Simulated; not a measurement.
# SnTeSe: one candidate of a structure search, part 3 of 3

The task: take a trial cell of SnTeSe to zero force and stress.

DFT PBE, scalar-relativistic, plane waves, PAW. The steps go on from the part before.

## Step 5: Relaxing again on a mesh for the new cell

input.yaml

```yaml
crystal:
  lattice:
    - [5.0273609988, 0.0, 0.0]
    - [-2.5136804994, 4.353822339, 0.0]
    - [0.0, 0.0, 3.6687564237]
  atoms:
    - { symbol: Sn, position: [0.6666666667, 0.3333333333, 0.5] }
    - { symbol: Te, position: [0.0, 0.0, 0.0] }
    - { symbol: Se, position: [0.3333333333, 0.6666666667, 0.5] }
basis:
  ecutwfc: 420
kpoints:
  mp_grid: { grid: [12, 12, 12] }
hamiltonian:
  xc: pbe
scf:
  occupations: { method: gaussian, width: 0.1 }
output:
  forces: true
  stress: true
  eigenvalues: true
  write_density: true
  write_potential: true
  elf: true
  volumetric_format: npy
relax:
  adjacent_minimum: "off"
  f_tol: 0.01
  max_steps: 80
  cell: { stress_tol: 0.05 }
```

Run with:

```console
$ dft run input.yaml --threads 1 --pin off --max-ram 2560MiB --backend cpu --events-out ev --progress --plain --runs-dir out
```

Output:

```text
Warning: RAYON_NUM_THREADS=1 ignored (pool sized by the plan → 1); use --threads N
Engine: dft, x86_64-unknown-linux-gnu
Pseudopotentials: kind: paw
Pseudopotential: Sn, paw, valence charge 14, recommended cutoff 420 eV (normal), Sn.paw
Pseudopotential: Te, paw, valence charge 16, recommended cutoff 420 eV (normal), Te.paw
Pseudopotential: Se, paw, valence charge 16, recommended cutoff 420 eV (normal), Se.paw
Functional definition: PBE
  parameter kappa = 0.804
  parameter beta = 0.06672455060314922
  exchange = pbe_x(kappa = kappa, mu = beta*pi^2/3)
  correlation = pbe_c(beta = beta)
Crystal: 3 atoms, lattice volume = 80.303 Å³
Basis set: ecut = 420 eV, 1555 PW (Γ), exchange–correlation on 72×72×50 points (8 copies of the dense FFT grid, shifted against one another)
Bands: 28, of which v1, the nominal top of the filled ones, is band 23 counted from 1 (22 counted from 0)
Symmetry: 12 space group operations
Space group: P-6m2 (ITA 187), of the structure as read, at distance tolerance 4.3e-5 Å
k-points: 133 of 1728 (time reversal used)
Non-local potential: Sn, projectors of the file, l = 0: 2, l = 1: 2, l = 2: 2, l = 3: 2
Non-local potential: Te, projectors of the file, l = 0: 2, l = 1: 2, l = 2: 2, l = 3: 2
Non-local potential: Se, projectors of the file, l = 0: 2, l = 1: 2, l = 2: 3, l = 3: 1
PAW form: soft (Blöchl's): semilocal exchange-correlation on the pseudo side does not see the compensation charge
PAW one-centre angular grid: Sn, 590 points (default); XC on 64 Gauss nodes
PAW one-centre angular grid: Te, 590 points (default); XC on 64 Gauss nodes
PAW one-centre angular grid: Se, 590 points (default); XC on 64 Gauss nodes
Initial density: superposition of atomic densities (neutral atoms: chi_scale 0, normalization atom), corrected by the library's trained network
Initial wavefunctions: pseudopotential atomic-orbital guess
Functional: x = pbe(κ = 0.804, μ = 0.2195149727645171), c = pbe(β = 0.06672455060314922)
SCF iter   1: F=—  HF=-18472.877856 eV  |F-HF|=—  |Δ(HF+E_count)|=         —  Δρ=2.14e-3  dr2=4.05e-3  ethr=1.77e-3  ⟨swp⟩=6.4  Hψ=16278  notcnv=0
preconditioner: auto → Kerker (q_TF=auto, 2.486 Å⁻¹)  [metal: Δε(μ)=0.011 eV  Ē_g=8.589 eV  σ=0.100 eV  W_gap=0.06  n_scr=20 (ndim 8)  ℏωp=16.6 eV  f_vac=0.000  D(μ)=2.18/eV (n_scr^D=8)]
SCF iter   2: F=—  HF=-18472.876322 eV  |F-HF|=—  |Δ(HF+E_count)|=   1.53e-3  Δρ=1.25e-3  dr2=1.50e-3  ethr=8.81e-6  ⟨swp⟩=2.2  Hψ=6837  notcnv=0
SCF iter   3: F=—  HF=-18472.876506 eV  |F-HF|=—  |Δ(HF+E_count)|=   1.84e-4  Δρ=3.36e-4  dr2=1.13e-4  ethr=3.26e-6  ⟨swp⟩=2.2  Hψ=6523  notcnv=0
SCF iter   4: F=—  HF=-18472.876447 eV  |F-HF|=—  |Δ(HF+E_count)|=   5.90e-5  Δρ=1.84e-4  dr2=3.00e-5  ethr=2.45e-7  ⟨swp⟩=2.0  Hψ=6721  notcnv=0
SCF iter   5: F=—  HF=-18472.876452 eV  |F-HF|=—  |Δ(HF+E_count)|=   4.55e-6  Δρ=7.71e-5  dr2=8.27e-6  ethr=6.53e-8  ⟨swp⟩=2.0  Hψ=5996  notcnv=0
SCF iter   6: F=—  HF=-18472.876452 eV  |F-HF|=—  |Δ(HF+E_count)|=   1.84e-8  Δρ=3.74e-5  dr2=1.35e-6  ethr=1.80e-8  ⟨swp⟩=2.0  Hψ=6722  notcnv=0
SCF iter   7: F=-18472.876452 eV  HF=-18472.876452 eV  |F-HF|=9.64e-9  |Δ(HF+E_count)|=   1.17e-7  Δρ=8.48e-6  dr2=7.74e-8  ethr=2.17e-10  ⟨swp⟩=9.4  Hψ=28136  notcnv=0
SCF 1 converged in 7 iterations: F = -18472.876452 eV  dr2 = 7.74e-8
relax step   1: F+E_penalty+E_count = -18472.87645155 eV  Δ(F+E_penalty+E_count) = +0.000e0 eV  max|allowed force component| = 1.519e-16 eV/Å  Δτ_max = 0.0000 Å  P = +0.004 GPa  Ω = 80.303 Å³  (7 SCF iters, dr2 threshold 1.00e-7 eV, accepted)
Initial density: handed on by an earlier stage of this run
Initial wavefunctions: pseudopotential atomic-orbital guess (no wavefunctions were taken with the density)
iter 1 solved again at ethr=7.61e-8 eV; its pass at ethr=3.10e-3 eV (dr2=3.50e-5 eV) is discarded
SCF iter   1: F=—  HF=-18472.876450 eV  |F-HF|=—  |Δ(HF+E_count)|=         —  Δρ=8.55e-6  dr2=7.69e-8  ethr=7.61e-8  ⟨swp⟩=3.1  Hψ=26737  notcnv=0
preconditioner: auto → Kerker (q_TF=auto, 2.486 Å⁻¹)  [metal: Δε(μ)=0.014 eV  Ē_g=8.593 eV  σ=0.100 eV  W_gap=0.08  n_scr=20 (ndim 8)  ℏωp=16.6 eV  f_vac=0.000  D(μ)=2.20/eV (n_scr^D=8)]
SCF iter   2: F=—  HF=-18472.876452 eV  |F-HF|=—  |Δ(HF+E_count)|=   1.50e-6  Δρ=5.67e-6  dr2=3.82e-8  ethr=1.67e-10  ⟨swp⟩=2.5  Hψ=6127  notcnv=0
SCF iter   3: F=—  HF=-18472.876452 eV  |F-HF|=—  |Δ(HF+E_count)|=   7.06e-9  Δρ=1.62e-6  dr2=5.93e-9  ethr=8.31e-11  ⟨swp⟩=2.0  Hψ=4802  notcnv=0
SCF iter   4: F=—  HF=-18472.876452 eV  |F-HF|=—  |Δ(HF+E_count)|=  4.80e-10  Δρ=7.87e-7  dr2=6.42e-10  ethr=1.29e-11  ⟨swp⟩=2.0  Hψ=6791  notcnv=0
SCF iter   5: F=—  HF=-18472.876452 eV  |F-HF|=—  |Δ(HF+E_count)|=  2.18e-11  Δρ=3.90e-7  dr2=1.73e-10  ethr=1.40e-12  ⟨swp⟩=2.0  Hψ=6775  notcnv=0
SCF iter   6: F=-18472.876452 eV  HF=-18472.876452 eV  |F-HF|=0.00e0  |Δ(HF+E_count)|=  2.18e-11  Δρ=8.69e-8  dr2=9.16e-12  ethr=1.00e-12  ⟨swp⟩=6.5  Hψ=18839  notcnv=0
SCF 2 converged in 6 iterations: F = -18472.876452 eV  dr2 = 9.16e-12
relax step   2: F+E_penalty+E_count = -18472.87645158 eV  Δ(F+E_penalty+E_count) = -2.329e-8 eV  max|allowed force component| = 1.268e-16 eV/Å  Δτ_max = 0.0000 Å  P = +0.003 GPa  Ω = 80.303 Å³  stress off target by 6.91e-3 GPa  SCF on the basis re-selected at this cell (its energy is not comparable with the rows above)  (6 SCF iters)
basis re-selected at this cell: Δ(F+E_penalty+E_count) = -2.329e-8 eV, ΔP = -0.000 GPa vs the last step (what re-selecting the basis moved, of the pressure what is left beyond the Pulay correction that the steps carried, after the strain that the cell walked since its last selection, with what the two solves' SCF thresholds leave and, on support functions, any second-order correction that the steps lacked; it is no measure of the basis error at this ecutwfc). This SCF's stress stands 6.91e-3 GPa from its target on what of the cell is left free (relax.cell.stress_tol is 5.00e-2 GPa) and its largest allowed force component is 1.27e-16 eV/Å (relax.f_tol is 1.00e-2 eV/Å): within both
SCF converged after 6 iterations
Free energy (F): -18472.876452 eV
Harris-Foulkes:  -18472.876452 eV  (|F-HF|=0.00e0)
Internal energy: -18472.865453 eV  (E = F + TS)
E sigma→0 (E₀):  -18472.870952 eV
Entropy (-TS):   -0.010999 eV (-3.666 meV/atom)
Fermi energy:    9.957920 eV
--- Per-component energies (eV) ---
  E_band       = -686.801284
  E_kinetic    = 482.408921
  E_local      = -4219.706389  (includes V_loc(G=0)·N_el)
  E_nonlocal   = -938.209934
  E_hartree    = 2399.603436
  E_xc         = -610.576966
  E_vxc        = -297.435953  (∫ρ·V_xc dr)
  E_paw        = -10707.814316  (= ΣΔE_a)
  E_vpaw       = -513.064086  (= ΣTr[D̂ρ^β])
  E_aug_tail   = -0.000717  (compensation charges beyond the density's cutoff)
  E_ewald      = -4878.569487
  E_smearing   = -0.010999  (= −TS)
  E_closure    = -0.000000  (closes the sum)
  Σ components = -18472.876452   (vs F -18472.876452, Δ=0.00e0)
--- Forces (eV/Å), atoms counted from 1 ---
  atom   1  Sn    -0.00000000     0.00000000     0.00000000
  atom   2  Te    -0.00000000    -0.00000000     0.00000000
  atom   3  Se     0.00000000    -0.00000000    -0.00000000
  max |Σ_I F_I| component: 6.72e-17 eV/Å
--- Stress (GPa, compression-positive) ---
        0.006909       0.000000      -0.000000
        0.000000       0.006909      -0.000000
       -0.000000      -0.000000      -0.003406
  P = ⅓ Tr σ = 0.0035 GPa (0.035 kbar)
--- Band table (eV; the first three rows and the last of 133) ---
  k-point 0: bands = ["-37.8004", "-37.8004", "-37.7444", "-37.7444", "-37.7278", "-26.9343", "-26.9227", "-26.9227", "-26.9021", "-26.9021", "-11.5428", "-11.4879", "-11.4879", "-11.4815", "-11.4815", "-3.8226", "-0.3953", "4.5040", "6.3639", "6.3639", "7.2981", "7.2981", "8.2933", "11.6173", "14.0124", "14.7778", "14.7778", "15.4105"]
  k-point 1: bands = ["-37.8004", "-37.8004", "-37.7444", "-37.7444", "-37.7277", "-26.9335", "-26.9229", "-26.9229", "-26.9021", "-26.9021", "-11.5388", "-11.4877", "-11.4877", "-11.4829", "-11.4829", "-3.7736", "-0.3944", "4.5266", "6.4109", "6.4109", "7.3595", "7.3595", "8.0256", "11.2772", "14.3124", "14.5139", "14.5139", "15.1593"]
  k-point 2: bands = ["-37.8004", "-37.8004", "-37.7444", "-37.7444", "-37.7276", "-26.9314", "-26.9234", "-26.9234", "-26.9020", "-26.9020", "-11.5276", "-11.4873", "-11.4873", "-11.4864", "-11.4864", "-3.6318", "-0.4010", "4.5723", "6.5449", "6.5449", "7.4785", "7.5399", "7.5399", "10.5265", "13.5770", "13.8464", "13.8464", "16.1308"]
  k-point 132: bands = ["-37.8004", "-37.8004", "-37.7446", "-37.7446", "-37.7269", "-26.9257", "-26.9257", "-26.9226", "-26.9017", "-26.9017", "-11.5038", "-11.5029", "-11.4876", "-11.4822", "-11.4764", "-2.4870", "-0.3264", "3.0954", "4.4750", "5.7231", "6.2488", "9.3948", "9.9615", "10.4780", "11.5246", "11.9736", "15.8374", "16.0276"]
--- Relaxed structure (1 steps of the walk, 1 accepted, 1 SCFs on fresh bases) ---
  F+E_penalty+E_count = -18472.87645158 eV   max|allowed force component| = 1.268e-16 eV/Å   (the final SCF, on the basis selected at the relaxed cell)
  cell:  # Å, volume = 80.3026 Å³
    - [5.027360998825456, 0.0, 0.0]
    - [-2.513680499412728, 4.353822338977954, 0.0]
    - [0.0, 0.0, 3.6687564237]
  atoms:
    - { symbol: Sn, position: [0.6666666666666665, 0.33333333333333326, 0.5] }
    - { symbol: Te, position: [0.0, 0.0, 0.0] }
    - { symbol: Se, position: [0.33333333333333326, 0.6666666666666665, 0.5] }
```

Run time: 2.7 min. Hardware: 1 thread of Intel Xeon at 2.50GHz (Skylake/Cascade Lake), shared host; peak memory 0.56 GiB.

Relaxation path:

| step | E - E(step 1) (eV/cell) | largest force component (eV/Å) | pressure (GPa) | volume (Å³) |
| --- | --- | --- | --- | --- |
| 1 | 0.0000 | 0.0000 | 0.00 | 80.30 |
| 2 | 0.0000 | 0.0000 | 0.00 | 80.30 |

Step 1 is the start. Step 2 repeats the geometry before it on a plane-wave basis chosen anew for that cell, so its energy need not be comparable with the rows above.

|  | before | after | change |
| --- | --- | --- | --- |
| a (Å) | 5.027 | 5.027 | 0.0 % |
| b (Å) | 5.027 | 5.027 | 0.0 % |
| c (Å) | 3.669 | 3.669 | 0.0 % |
| volume (Å³/atom) | 26.77 | 26.77 | 0.0 % |
| shortest distance (Å) | 2.903 | 2.903 | 0.0 % |
| space group (0.01 Å) | P-6m2 | P-6m2 | same |

The run keeps the 12 symmetry operations of the start, so it could not have lowered the symmetry.

Density in a lattice plane of the grid's cell (edges 5.03 and 5.03 Å, at 0.500 of the third edge), which holds Sn and Se.

Values in e/Å³, 12 rows by 12 columns:
```
 0.10  0.09  0.08  0.13  0.28  0.43  0.43  0.27  0.13  0.08  0.09  0.10
 0.08  0.08  0.15  0.38  0.97  1.55  0.84  0.36  0.14  0.08  0.08  0.09
 0.08  0.13  0.38  1.77 10.64  9.14  1.31  0.37  0.13  0.08  0.08  0.08
 0.13  0.28  0.97 10.64 35.87  9.87  0.84  0.27  0.13  0.12  0.13  0.12
 0.21  0.43  1.55  9.14  9.87  1.67  0.43  0.22  0.23  0.33  0.32  0.22
 0.26  0.43  0.84  1.31  0.84  0.43  0.26  0.37  1.01  1.69  1.01  0.37
 0.21  0.27  0.36  0.37  0.27  0.22  0.37  1.90  6.86  6.69  1.83  0.38
 0.13  0.13  0.14  0.13  0.13  0.23  1.01  6.86 14.59  7.04  1.13  0.23
 0.08  0.08  0.08  0.08  0.12  0.33  1.69  6.69  7.04  2.01  0.36  0.12
 0.08  0.09  0.08  0.08  0.13  0.32  1.01  1.83  1.13  0.36  0.13  0.08
 0.10  0.10  0.09  0.08  0.12  0.22  0.37  0.38  0.23  0.12  0.08  0.09
 0.11  0.10  0.08  0.08  0.13  0.21  0.26  0.21  0.13  0.08  0.08  0.10
```
Columns run along the first of these edges and rows up along the second, over one cell in 12 and 12 even steps from the bottom left corner. Atoms in the plane (fractional): Sn at (0.67, 0.33), Se at (0.33, 0.67).

ELF in the same plane.

Values, 12 rows by 12 columns:
```
0.19 0.13 0.11 0.25 0.54 0.69 0.70 0.55 0.24 0.10 0.13 0.19
0.12 0.11 0.28 0.63 0.76 0.76 0.77 0.63 0.28 0.10 0.12 0.14
0.10 0.25 0.63 0.72 0.49 0.51 0.75 0.63 0.25 0.10 0.11 0.11
0.21 0.54 0.76 0.49 0.17 0.50 0.77 0.55 0.22 0.18 0.20 0.18
0.36 0.69 0.76 0.51 0.50 0.76 0.70 0.37 0.28 0.30 0.30 0.28
0.42 0.70 0.77 0.75 0.77 0.70 0.42 0.30 0.33 0.29 0.33 0.30
0.36 0.55 0.63 0.63 0.55 0.37 0.30 0.26 0.05 0.04 0.26 0.30
0.21 0.24 0.28 0.25 0.22 0.28 0.33 0.05 0.00 0.06 0.31 0.28
0.10 0.10 0.10 0.10 0.18 0.30 0.29 0.04 0.06 0.26 0.30 0.18
0.12 0.13 0.12 0.11 0.20 0.30 0.33 0.26 0.31 0.30 0.20 0.11
0.19 0.19 0.14 0.11 0.18 0.28 0.30 0.30 0.28 0.18 0.11 0.14
0.23 0.19 0.12 0.10 0.21 0.36 0.42 0.36 0.21 0.10 0.12 0.19
```
Columns run along the first of these edges and rows up along the second, over one cell in 12 and 12 even steps from the bottom left corner. Atoms in the plane (fractional): Sn at (0.67, 0.33), Se at (0.33, 0.67).

Both are smooth fields of the valence electrons: close to the nuclei they are not physical.

Outside the cores ELF peaks at 0.82 beside Se, off the lines to its neighbours, 0.9 Å from Se; 0.67 beside Te, off the lines to its neighbours, 1.3 Å from Te.

## Step 6: Outcome

The summary covers parts 1 to 3. Changes of volume or cell count from the first structure of part 1.

| quantity | value |
| --- | --- |
| symmetry at the end (tolerance 0.05 Å) | space group P-6m2 (No. 187) |
| conventional cell | a = 5.027 Å, b = 5.027 Å, c = 3.669 Å, α = 90.00°, β = 90.00°, γ = 120.00° |
| volume | 26.77 Å³/atom |
| energy over the elements, grey Sn | +0.13 eV/atom |
| gap on the mesh | none (metal) |

The space group P-6m2 (No. 187) is kept, and the volume per atom shrinks by 16.3 % from the first guess. The formation energy is positive, so the separate elements lie lower. No finished test with a distortion of lower symmetry is shown, so the end may be a saddle point. Spin-orbit coupling is left out for Te.
